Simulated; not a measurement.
input.yaml

```yaml
crystal:
  lattice:
    - [-3.975572, -2.295298, 5.233085]
    - [3.975572, -2.295298, 5.233085]
    - [0.0, 4.590595, 5.233085]
  atoms:
    - { symbol: Si, position: [0.46567091, 0.24999998, 0.03432913] }
    - { symbol: Si, position: [0.24999999, 0.03432907, 0.46567096] }
    - { symbol: O, position: [0.44051176, 0.05948822, 0.25000004] }
    - { symbol: O, position: [0.24999999, 0.44051176, 0.05948828] }
    - { symbol: O, position: [0.05948822, 0.24999999, 0.44051181] }
    - { symbol: O, position: [0.49999999, 0.16648164, 0.83351842] }
    - { symbol: O, position: [0.83351831, 0.49999998, 0.16648176] }
    - { symbol: O, position: [0.16648164, 0.83351832, 0.50000009] }
    - { symbol: Si, position: [0.53432904, 0.96567089, 0.75000013] }
    - { symbol: Si, position: [0.74999997, 0.53432905, 0.96567105] }
    - { symbol: Si, position: [0.96567089, 0.74999996, 0.53432922] }
    - { symbol: O, position: [0.94051174, 0.55948819, 0.75000013] }
    - { symbol: O, position: [0.74999996, 0.94051174, 0.55948837] }
    - { symbol: O, position: [0.5594882, 0.74999997, 0.9405119] }
    - { symbol: O, position: [-2.0e-08, 0.66648166, 0.33351839] }
    - { symbol: O, position: [0.33351833, -1.0e-08, 0.66648172] }
    - { symbol: O, position: [0.66648165, 0.33351831, 7.0e-08] }
basis:
  ecutwfc: 420.0
kpoints:
  mp_grid: { grid: [2, 2, 2] }
hamiltonian:
  xc: pbe
  dispersion: d3bj
  pseudopotentials: { kind: paw, paw: { folder: soft_1 } }
scf:
  occupations: { method: gaussian, width: 0.02 }
  lower_state_search: "off"
relax:
  f_tol: 0.03
  max_steps: 60
  adjacent_minimum: "off"
```

Command:

```bash
$ dft run input.yaml --threads 1 --pin off --max-ram 3072MiB --backend cpu --events-out ev --progress --plain --runs-dir out
```

Hardware: 1 thread of Arm Neoverse V1, on a shared host.

Task: Roughly how long does this run take, and how much memory?

Result: 2.1 min, with a peak of 0.48 GiB, for 18 ionic steps.
